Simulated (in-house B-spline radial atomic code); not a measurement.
# Lr⁶⁺: excited configurations

Aim: the energies of several excited configurations of Lr⁶⁺ above a reference configuration, each from its own self-consistent run.

Program: in-house B-spline radial atomic code version 1. Level of theory: Dirac-Hartree-Fock, average of configuration, Fermi nucleus, basis-set limit. These are calculated values, not measurements, unless marked.

### Step 1. The system

| Property | Result |
| --- | --- |
| element | lawrencium (Z = 103) |
| charge | +6 |
| electrons | 97 |
| configuration | [Rn] 5f11 |
| Hamiltonian | Dirac-Coulomb |
| nucleus | Fermi, rms radius 5.947 fm |

The outer shells:

[Rn] 5f11
```
[Rn] core
5f [↑↓][↑↓][↑↓][↑↓][↑ ][↑ ][↑ ]
```

The boxes draw the filling by Hund's rule, which heavy ions in jj coupling don't follow; these runs average over all states of the configuration.

Input settings:

```ini
Z = 103
electrons = 97.0
configuration = [Rn] 5f11
hamiltonian = dirac
method = hf
spin_polarised = False
nucleus = fermi
rms_radius = 5.946506266393366
mass_number = 266
atomic_mass = 266.119874
speed_of_light = 137.035999084
```

The reference is known from an earlier run: -37698.763906 hartree in all. Up to eight levels, counted from the top:

| orbital | occupation | energy (eV) | <r> (bohr) |
| --- | --- | --- | --- |
| 5p3/2 | 4 | -414.77 | 0.6315 |
| 5d3/2 | 4 | -278.40 | 0.6845 |
| 5d5/2 | 6 | -260.14 | 0.7106 |
| 6s1/2 | 2 | -162.85 | 1.142 |
| 6p1/2 | 2 | -130.00 | 1.226 |
| 5f5/2 | 4.71429 | -105.92 | 0.8875 |
| 6p3/2 | 4 | -105.37 | 1.423 |
| 5f7/2 | 6.28571 | -102.82 | 0.9076 |

### Step 2. Run with [Xe] 4f14 5d10 5f11 6s2 6p5 7f1

Settings: those of step 1 with these lines changed.

```diff
@@ -2,3 +2,3 @@
 electrons = 97.0
-configuration = [Rn] 5f11
+configuration = [Xe] 4f14 5d10 5f11 6s2 6p5 7f1
 hamiltonian = dirac
```

Main fields of the result record, rounded:

```text
{
  "status": "converged",
  "scf [iteration, energy, orbital gradient]": [
    [1, -37659.7868543, 2.81],
    [2, -37685.4242693, 0.763],
    [3, -37694.8413809, 0.212],
    [4, -37695.4696154, 0.0761],
    [5, -37695.5312749, 0.0204],
    [6, -37695.5385018, 0.00764],
    [7, -37695.5394403, 0.000638],
    [8, -37695.5394538, 0.000166],
    [9, -37695.5394542, 5.3e-06],
    [10, -37695.5394542, 5.87e-07]
  ],
  "energy [hartree]": {"total": -37695.5394542, "kinetic": 49572.5141898, "nuclear": -100171.513116, "coulomb": 13473.037306, "exact_exchange": -569.577833748},
  "breit [hartree]": {"gaunt": 63.98519, "retardation": -6.631195, "frequency_dependence": -1.735529},
  "qed [hartree]": {"self_energy": 56.57321, "uehling": -17.09067, "wichmann_kroll": 1.019074},
  "recoil [hartree]": 0.04116998,
  "total_with_corrections [hartree]": -37599.378207,
  "orbitals [hartree, bohr; first row names the columns]": [
    ["name", "occ", "eps", "<r>"],
    ["1s1/2", 2.0, -5669.9052, 0.011431],
    ["2s1/2", 2.0, -1118.4427, 0.047029],
    ["2p1/2", 2.0, -1082.468, 0.037389],
    ["2p3/2", 4.0, -831.25236, 0.049204],
    ["3s1/2", 2.0, -298.40713, 0.12326],
    ["3p1/2", 2.0, -281.82622, 0.115],
    ["3p3/2", 4.0, -221.76429, 0.13602],
    ["3d3/2", 4.0, -196.31418, 0.11666],
    ["3d5/2", 6.0, -185.13162, 0.12264],
    ["4s1/2", 2.0, -85.370324, 0.26546],
    ["4p1/2", 2.0, -77.561385, 0.26215],
    ["4p3/2", 4.0, -60.858202, 0.30071],
    ["4d3/2", 4.0, -48.656673, 0.29386],
    ["4d5/2", 6.0, -45.730845, 0.30487],
    ["5s1/2", 2.0, -23.438051, 0.53881],
    ["5p1/2", 2.0, -20.071753, 0.55388],
    ["5p3/2", 4.0, -15.656397, 0.63222],
    ["4f5/2", 6.0, -29.667354, 0.28669],
    ["4f7/2", 8.0, -28.850892, 0.2919],
    ["5d3/2", 4.0, -10.646047, 0.68349],
    ["5d5/2", 6.0, -9.9760684, 0.70952],
    ["5f5/2", 4.7143, -4.2954024, 0.87922],
    ["5f7/2", 6.2857, -4.1820522, 0.89822],
    ["6s1/2", 2.0, -6.3140595, 1.1321],
    ["6p1/2", 1.6667, -5.1317414, 1.2129],
    ["6p3/2", 3.3333, -4.2075157, 1.3999],
    ["7f5/2", 0.42857, -0.92278168, 4.8947],
    ["7f7/2", 0.57143, -0.91882934, 4.9227]
  ],
  "sum_r [bohr^k]": {"-1": 972.9277, "1": 47.28877, "2": 62.27021},
  "energy_minus_base [hartree]": 3.22445141,
  "energy_minus_base_with_corrections [hartree]": 3.21616209
}
```

Run time: 1.6 s. Hardware: 1 thread, shared host.

energy_minus_base is the energy less that of the reference run.

### Step 3. Configuration [Xe] 4f14 5d9 5f11 6s2 6p6 8f1

Settings: those of step 2 with these lines changed.

```diff
@@ -2,3 +2,3 @@
 electrons = 97.0
-configuration = [Xe] 4f14 5d10 5f11 6s2 6p5 7f1
+configuration = [Xe] 4f14 5d9 5f11 6s2 6p6 8f1
 hamiltonian = dirac
```

Result record:

```text
{
  "status": "converged",
  "scf [iteration, energy, orbital gradient]": [
    [1, -37649.8166806, 2.8],
    [2, -37678.8698944, 0.769],
    [3, -37688.9491489, 0.229],
    [4, -37689.6738239, 0.0842],
    [5, -37689.7470719, 0.0209],
    [6, -37689.7556484, 0.00768],
    [7, -37689.7568353, 0.00045],
    [8, -37689.756844, 0.00019],
    [9, -37689.7568447, 5.69e-06],
    [10, -37689.7568447, 6.31e-07]
  ],
  "energy [hartree]": {"total": -37689.7568447, "kinetic": 49568.5602989, "nuclear": -100126.454268, "coulomb": 13436.4129206, "exact_exchange": -568.275796182},
  "breit [hartree]": {"gaunt": 63.98419, "retardation": -6.630754, "frequency_dependence": -1.73632},
  "qed [hartree]": {"self_energy": 56.57759, "uehling": -17.09174, "wichmann_kroll": 1.019144},
  "recoil [hartree]": 0.04118287,
  "total_with_corrections [hartree]": -37593.593553,
  "orbitals [hartree, bohr; first row names the columns]": [
    ["name", "occ", "eps", "<r>"],
    ["1s1/2", 2.0, -5670.3615, 0.011431],
    ["2s1/2", 2.0, -1118.9159, 0.047028],
    ["2p1/2", 2.0, -1082.941, 0.037389],
    ["2p3/2", 4.0, -831.72489, 0.049203],
    ["3s1/2", 2.0, -298.85406, 0.12326],
    ["3p1/2", 2.0, -282.27644, 0.11499],
    ["3p3/2", 4.0, -222.20876, 0.13601],
    ["3d3/2", 4.0, -196.7613, 0.11666],
    ["3d5/2", 6.0, -185.57724, 0.12264],
    ["4s1/2", 2.0, -85.793398, 0.26543],
    ["4p1/2", 2.0, -77.983878, 0.26212],
    ["4p3/2", 4.0, -61.277484, 0.30064],
    ["4d3/2", 4.0, -49.068585, 0.29409],
    ["4d5/2", 6.0, -46.141703, 0.30512],
    ["5s1/2", 2.0, -23.786669, 0.53757],
    ["5p1/2", 2.0, -20.399621, 0.55189],
    ["5p3/2", 4.0, -15.952553, 0.62922],
    ["4f5/2", 6.0, -30.085836, 0.28654],
    ["4f7/2", 8.0, -29.268962, 0.29175],
    ["5d3/2", 3.6, -10.966201, 0.67995],
    ["5d5/2", 5.4, -10.288816, 0.70523],
    ["5f5/2", 4.7143, -4.5405624, 0.86551],
    ["5f7/2", 6.2857, -4.4208608, 0.8835],
    ["6s1/2", 2.0, -6.5558005, 1.1236],
    ["6p1/2", 2.0, -5.315797, 1.2006],
    ["6p3/2", 4.0, -4.3547282, 1.3843],
    ["8f5/2", 0.42857, -0.64779544, 7.3026],
    ["8f7/2", 0.57143, -0.64546951, 7.3351]
  ],
  "sum_r [bohr^k]": {"-1": 972.4903, "1": 50.02192, "2": 96.19068},
  "energy_minus_base [hartree]": 9.00706091,
  "energy_minus_base_with_corrections [hartree]": 9.00081608
}
```

Wall time 1.6 s (1 thread, shared host).

### Step 4. Configuration [Xe] 4f14 5d9 5f11 6s2 6p6 6g1

Settings: those of step 3 with these lines changed.

```diff
@@ -2,3 +2,3 @@
 electrons = 97.0
-configuration = [Xe] 4f14 5d9 5f11 6s2 6p6 8f1
+configuration = [Xe] 4f14 5d9 5f11 6s2 6p6 6g1
 hamiltonian = dirac
```

Result record:

```text
{
  "status": "converged",
  "scf [iteration, energy, orbital gradient]": [
    [1, -37649.596125, 2.8],
    [2, -37678.5432319, 0.777],
    [3, -37688.9269095, 0.232],
    [4, -37689.7265132, 0.082],
    [5, -37689.8038513, 0.0192],
    [6, -37689.8120687, 0.00705],
    [7, -37689.8130568, 0.000488],
    [8, -37689.8130658, 0.000202],
    [9, -37689.8130666, 5.57e-06],
    [10, -37689.8130666, 3.66e-07]
  ],
  "energy [hartree]": {"total": -37689.8130666, "kinetic": 49568.6320623, "nuclear": -100130.26504, "coulomb": 13440.0902942, "exact_exchange": -568.270383022},
  "breit [hartree]": {"gaunt": 63.98419, "retardation": -6.630751, "frequency_dependence": -1.736324},
  "qed [hartree]": {"self_energy": 56.57763, "uehling": -17.09175, "wichmann_kroll": 1.019145},
  "recoil [hartree]": 0.04118284,
  "total_with_corrections [hartree]": -37593.6497435,
  "orbitals [hartree, bohr; first row names the columns]": [
    ["name", "occ", "eps", "<r>"],
    ["1s1/2", 2.0, -5670.3246, 0.011431],
    ["2s1/2", 2.0, -1118.8793, 0.047028],
    ["2p1/2", 2.0, -1082.9043, 0.037389],
    ["2p3/2", 4.0, -831.68832, 0.049203],
    ["3s1/2", 2.0, -298.81757, 0.12326],
    ["3p1/2", 2.0, -282.23996, 0.11499],
    ["3p3/2", 4.0, -222.17219, 0.13601],
    ["3d3/2", 4.0, -196.72476, 0.11666],
    ["3d5/2", 6.0, -185.54069, 0.12264],
    ["4s1/2", 2.0, -85.756029, 0.26543],
    ["4p1/2", 2.0, -77.946522, 0.26212],
    ["4p3/2", 4.0, -61.239875, 0.30064],
    ["4d3/2", 4.0, -49.031015, 0.29408],
    ["4d5/2", 6.0, -46.104066, 0.30512],
    ["5s1/2", 2.0, -23.74756, 0.53755],
    ["5p1/2", 2.0, -20.360384, 0.55187],
    ["5p3/2", 4.0, -15.912816, 0.62919],
    ["4f5/2", 6.0, -30.048288, 0.28654],
    ["4f7/2", 8.0, -29.231378, 0.29174],
    ["5d3/2", 3.6, -10.926161, 0.67991],
    ["5d5/2", 5.4, -10.248643, 0.70519],
    ["5f5/2", 4.7143, -4.4999675, 0.86554],
    ["5f7/2", 6.2857, -4.3802193, 0.88355],
    ["6s1/2", 2.0, -6.5142662, 1.1236],
    ["6p1/2", 2.0, -5.2741877, 1.2006],
    ["6p3/2", 4.0, -4.3130236, 1.3845],
    ["6g7/2", 0.44444, -0.70222613, 5.8896],
    ["6g9/2", 0.55556, -0.70307811, 5.878]
  ],
  "sum_r [bohr^k]": {"-1": 972.5273, "1": 48.58433, "2": 75.59822},
  "energy_minus_base [hartree]": 8.95083899,
  "energy_minus_base_with_corrections [hartree]": 8.94462551
}
```

Wall time 1.7 s (1 thread, shared host).

### Step 5. [Xe] 4f13 5d10 5f11 6s2 6p6 9f1

Settings: those of step 4 with these lines changed.

```diff
@@ -2,3 +2,3 @@
 electrons = 97.0
-configuration = [Xe] 4f14 5d9 5f11 6s2 6p6 6g1
+configuration = [Xe] 4f13 5d10 5f11 6s2 6p6 9f1
 hamiltonian = dirac
```

Result record:

```text
{
  "status": "converged",
  "scf [iteration, energy, orbital gradient]": [
    [1, -37628.618461, 2.8],
    [2, -37658.5290397, 0.828],
    [3, -37670.2350498, 0.237],
    [4, -37671.0247347, 0.0874],
    [5, -37671.0987238, 0.0246],
    [6, -37671.1076441, 0.0083],
    [7, -37671.109158, 0.000473],
    [8, -37671.1091651, 0.000184],
    [9, -37671.1091657, 6.11e-06],
    [10, -37671.1091657, 7.06e-07]
  ],
  "energy [hartree]": {"total": -37671.1091657, "kinetic": 49554.3438931, "nuclear": -100034.073913, "coulomb": 13374.7415378, "exact_exchange": -566.120683242},
  "breit [hartree]": {"gaunt": 63.99731, "retardation": -6.634868, "frequency_dependence": -1.73752},
  "qed [hartree]": {"self_energy": 56.58661, "uehling": -17.09343, "wichmann_kroll": 1.019245},
  "recoil [hartree]": 0.04118418,
  "total_with_corrections [hartree]": -37574.9306295,
  "orbitals [hartree, bohr; first row names the columns]": [
    ["name", "occ", "eps", "<r>"],
    ["1s1/2", 2.0, -5671.2829, 0.011431],
    ["2s1/2", 2.0, -1119.9259, 0.047031],
    ["2p1/2", 2.0, -1083.9276, 0.037391],
    ["2p3/2", 4.0, -832.74329, 0.049207],
    ["3s1/2", 2.0, -299.9802, 0.12325],
    ["3p1/2", 2.0, -283.39355, 0.11499],
    ["3p3/2", 4.0, -223.32054, 0.13598],
    ["3d3/2", 4.0, -197.86529, 0.11663],
    ["3d5/2", 6.0, -186.68382, 0.1226],
    ["4s1/2", 2.0, -86.644122, 0.26486],
    ["4p1/2", 2.0, -78.832773, 0.26148],
    ["4p3/2", 4.0, -62.015757, 0.29969],
    ["4d3/2", 4.0, -49.806394, 0.29259],
    ["4d5/2", 6.0, -46.851998, 0.30346],
    ["5s1/2", 2.0, -24.108133, 0.53477],
    ["5p1/2", 2.0, -20.722792, 0.54866],
    ["5p3/2", 4.0, -16.204619, 0.62519],
    ["4f5/2", 5.5714, -30.921794, 0.28381],
    ["4f7/2", 7.4286, -30.093857, 0.28889],
    ["5d3/2", 4.0, -11.144998, 0.67443],
    ["5d5/2", 6.0, -10.450493, 0.69963],
    ["5f5/2", 4.7143, -4.6689349, 0.85286],
    ["5f7/2", 6.2857, -4.544665, 0.87076],
    ["6s1/2", 2.0, -6.6229778, 1.1189],
    ["6p1/2", 2.0, -5.3777233, 1.1954],
    ["6p3/2", 4.0, -4.4102593, 1.3792],
    ["9f5/2", 0.42857, -0.47930424, 10.145],
    ["9f7/2", 0.57143, -0.4777698, 10.184]
  ],
  "sum_r [bohr^k]": {"-1": 971.5934, "1": 52.95072, "2": 151.9276},
  "energy_minus_base [hartree]": 27.6547399,
  "energy_minus_base_with_corrections [hartree]": 27.6637395
}
```

Run time: 1.8 s. Hardware: 1 thread, shared host.

### Step 6. Configuration [Rn] 5f10 8f1

Settings: those of step 5 with these lines changed.

```diff
@@ -2,3 +2,3 @@
 electrons = 97.0
-configuration = [Xe] 4f13 5d10 5f11 6s2 6p6 9f1
+configuration = [Rn] 5f10 8f1
 hamiltonian = dirac
```

Result record:

```text
{
  "status": "converged",
  "scf [iteration, energy, orbital gradient]": [
    [1, -37660.405879, 2.8],
    [2, -37686.8589994, 0.688],
    [3, -37695.0192027, 0.208],
    [4, -37695.6190822, 0.0774],
    [5, -37695.6820522, 0.0216],
    [6, -37695.6891606, 0.00637],
    [7, -37695.6900499, 0.000459],
    [8, -37695.6900573, 0.00016],
    [9, -37695.6900577, 5.25e-06],
    [10, -37695.6900577, 5.99e-07]
  ],
  "energy [hartree]": {"total": -37695.6900578, "kinetic": 49574.7838568, "nuclear": -100149.995057, "coulomb": 13448.8542708, "exact_exchange": -569.333128761},
  "breit [hartree]": {"gaunt": 64.00079, "retardation": -6.633421, "frequency_dependence": -1.736337},
  "qed [hartree]": {"self_energy": 56.5768, "uehling": -17.09129, "wichmann_kroll": 1.019117},
  "recoil [hartree]": 0.04117314,
  "total_with_corrections [hartree]": -37599.5132194,
  "orbitals [hartree, bohr; first row names the columns]": [
    ["name", "occ", "eps", "<r>"],
    ["1s1/2", 2.0, -5670.1271, 0.011431],
    ["2s1/2", 2.0, -1118.699, 0.047029],
    ["2p1/2", 2.0, -1082.718, 0.03739],
    ["2p3/2", 4.0, -831.51125, 0.049204],
    ["3s1/2", 2.0, -298.69248, 0.12326],
    ["3p1/2", 2.0, -282.11034, 0.115],
    ["3p3/2", 4.0, -222.05001, 0.13601],
    ["3d3/2", 4.0, -196.59539, 0.11667],
    ["3d5/2", 6.0, -185.41414, 0.12264],
    ["4s1/2", 2.0, -85.652957, 0.26544],
    ["4p1/2", 2.0, -77.844538, 0.26213],
    ["4p3/2", 4.0, -61.138704, 0.30067],
    ["4d3/2", 4.0, -48.934725, 0.29383],
    ["4d5/2", 6.0, -46.008436, 0.30484],
    ["5s1/2", 2.0, -23.705489, 0.53821],
    ["5p1/2", 2.0, -20.334083, 0.55267],
    ["5p3/2", 4.0, -15.903414, 0.63014],
    ["4f5/2", 6.0, -29.943336, 0.28666],
    ["4f7/2", 8.0, -29.126762, 0.29187],
    ["5d3/2", 4.0, -10.868498, 0.68165],
    ["5d5/2", 6.0, -10.192909, 0.70721],
    ["6s1/2", 2.0, -6.5285501, 1.1264],
    ["6p1/2", 2.0, -5.2923712, 1.204],
    ["6p3/2", 4.0, -4.3387109, 1.3883],
    ["5f5/2", 4.2857, -4.5052778, 0.8695],
    ["5f7/2", 5.7143, -4.3881895, 0.88768],
    ["8f5/2", 0.42857, -0.64680809, 7.3153],
    ["8f7/2", 0.57143, -0.64446408, 7.3481]
  ],
  "sum_r [bohr^k]": {"-1": 972.7188, "1": 49.94772, "2": 96.25656},
  "energy_minus_base [hartree]": 3.07384787,
  "energy_minus_base_with_corrections [hartree]": 3.08114971
}
```

It took 1.6 s on 1 thread, shared host.

Radial density 4πr²n(r) and radial functions P(r) = rR(r):

| r (bohr) | 4πr²n | 5f7/2 | 8f7/2 |
| --- | --- | --- | --- |
| 0.00186 | 83.56 | 0.0000 | 0.0000 |
| 0.00307 | 126.7 | 0.0000 | 0.0000 |
| 0.00507 | 164.1 | 0.0000 | 0.0000 |
| 0.00837 | 169.7 | 0.0001 | 0.0000 |
| 0.0138 | 149.1 | 0.0009 | 0.0001 |
| 0.0228 | 170.5 | 0.0051 | 0.0008 |
| 0.0377 | 204.1 | 0.0259 | 0.0040 |
| 0.0623 | 167.5 | 0.1082 | 0.0166 |
| 0.103 | 204.4 | 0.3309 | 0.0506 |
| 0.170 | 135.0 | 0.6131 | 0.0924 |
| 0.281 | 142.9 | 0.3959 | 0.0541 |
| 0.464 | 57.67 | -0.6030 | -0.0998 |
| 0.767 | 41.57 | -1.1747 | -0.1353 |
| 1.27 | 14.55 | -0.6829 | 0.1060 |
| 2.09 | 1.455 | -0.1492 | 0.2690 |
| 3.45 | 0.05706 | -0.0074 | -0.2234 |
| 5.71 | 0.003097 | 0.0000 | 0.0510 |
| 9.43 | 0.1453 | 0.0001 | 0.3827 |
| 15.6 | 0.0002019 | 0.0000 | 0.0144 |
| 25.7 | 2.218e-11 | 0.0000 | 0.0000 |

Clear maxima of the radial density (full grid of the record): 0.0065, 0.038, 0.10, 0.22, 4.4, 7.3 bohr.

### Step 7. [Rn] 5f10 8s1

Settings: those of step 6 with these lines changed.

```diff
@@ -2,3 +2,3 @@
 electrons = 97.0
-configuration = [Rn] 5f10 8f1
+configuration = [Rn] 5f10 8s1
 hamiltonian = dirac
```

Result record:

```text
{
  "status": "converged",
  "scf [iteration, energy, orbital gradient]": [
    [1, -37661.0779918, 2.8],
    [2, -37687.2814054, 0.726],
    [3, -37695.7004778, 0.214],
    [4, -37696.3061104, 0.0758],
    [5, -37696.3692837, 0.0211],
    [6, -37696.3763749, 0.00641],
    [7, -37696.3772799, 0.000495],
    [8, -37696.3772872, 0.000157],
    [9, -37696.3772876, 4.77e-06],
    [10, -37696.3772876, 4.78e-07]
  ],
  "energy [hartree]": {"total": -37696.3772876, "kinetic": 49575.8544045, "nuclear": -100162.654113, "coulomb": 13459.773472, "exact_exchange": -569.351051236},
  "breit [hartree]": {"gaunt": 64.00188, "retardation": -6.633545, "frequency_dependence": -1.736293},
  "qed [hartree]": {"self_energy": 56.57825, "uehling": -17.09175, "wichmann_kroll": 1.019143},
  "recoil [hartree]": 0.0411735,
  "total_with_corrections [hartree]": -37600.1984383,
  "orbitals [hartree, bohr; first row names the columns]": [
    ["name", "occ", "eps", "<r>"],
    ["1s1/2", 2.0, -5670.0089, 0.011431],
    ["2s1/2", 2.0, -1118.5835, 0.047029],
    ["2p1/2", 2.0, -1082.6017, 0.03739],
    ["2p3/2", 4.0, -831.39543, 0.049204],
    ["3s1/2", 2.0, -298.57864, 0.12326],
    ["3p1/2", 2.0, -281.99593, 0.115],
    ["3p3/2", 4.0, -221.93573, 0.13601],
    ["3d3/2", 4.0, -196.48089, 0.11667],
    ["3d5/2", 6.0, -185.29969, 0.12264],
    ["4s1/2", 2.0, -85.539612, 0.26544],
    ["4p1/2", 2.0, -77.730571, 0.26213],
    ["4p3/2", 4.0, -61.024792, 0.30067],
    ["4d3/2", 4.0, -48.820674, 0.29383],
    ["4d5/2", 6.0, -45.894401, 0.30484],
    ["5s1/2", 2.0, -23.59312, 0.53819],
    ["5p1/2", 2.0, -20.22065, 0.55268],
    ["5p3/2", 4.0, -15.790188, 0.63018],
    ["4f5/2", 6.0, -29.829193, 0.28666],
    ["4f7/2", 8.0, -29.012613, 0.29187],
    ["5d3/2", 4.0, -10.755127, 0.68171],
    ["5d5/2", 6.0, -10.079632, 0.70728],
    ["6s1/2", 2.0, -6.4204975, 1.1263],
    ["6p1/2", 2.0, -5.1828366, 1.2047],
    ["6p3/2", 4.0, -4.2310079, 1.3899],
    ["5f5/2", 4.2857, -4.3925062, 0.87],
    ["5f7/2", 5.7143, -4.2754859, 0.88824],
    ["8s1/2", 1.0, -1.3329549, 4.0206]
  ],
  "sum_r [bohr^k]": {"-1": 972.8417, "1": 46.64797, "2": 53.63234},
  "energy_minus_base [hartree]": 2.38661798,
  "energy_minus_base_with_corrections [hartree]": 2.39593075
}
```

Run time: 1.5 s. Hardware: 1 thread, shared host.

### Step 8. The excitation energies

| net move | configuration | energy above the reference (eV) | with Breit, QED, recoil (eV) | largest <r> (bohr) |
| --- | --- | --- | --- | --- |
| 5f → 8s | [Rn] 5f10 8s1 | 64.943 | 65.197 | 4.02 |
| 5f → 8f | [Rn] 5f10 8f1 | 83.644 | 83.842 | 7.35 |
| 6p → 7f | [Xe] 4f14 5d10 5f11 6s2 6p5 7f1 | 87.742 | 87.516 | 4.92 |
| 5d → 6g | [Xe] 4f14 5d9 5f11 6s2 6p6 6g1 | 243.56 | 243.40 | 5.89 |
| 5d → 8f | [Xe] 4f14 5d9 5f11 6s2 6p6 8f1 | 245.09 | 244.92 | 7.34 |
| 4f → 9f | [Xe] 4f13 5d10 5f11 6s2 6p6 9f1 | 752.52 | 752.77 | 10.2 |

Quantum defects of the promoted electron, δ = n − ζ/√(−2ε) with ζ = 7 and ε its orbital energy in hartree:

| promotion | δ |
| --- | --- |
| 5f → 8s | 3.713 |
| 5f → 8f | 1.839 |
| 6p → 7f | 1.841 |
| 5d → 8f | 1.844 |
| 4f → 9f | 1.844 |

What this shows: The lowest of them is 5f → 8s at 64.943 eV and the highest 4f → 9f at 752.52 eV. 3 of them lie more than 2 % above the ionisation threshold that Koopmans' theorem gives (102.82 eV), where such states can decay by emitting an electron. Two partly filled shells share a symmetry and can mix in the average, which may lower the energy, for: 5f → 8f; 6p → 7f; 5d → 8f; 4f → 9f. These are averages over configurations, without correlation, not spectroscopic levels.
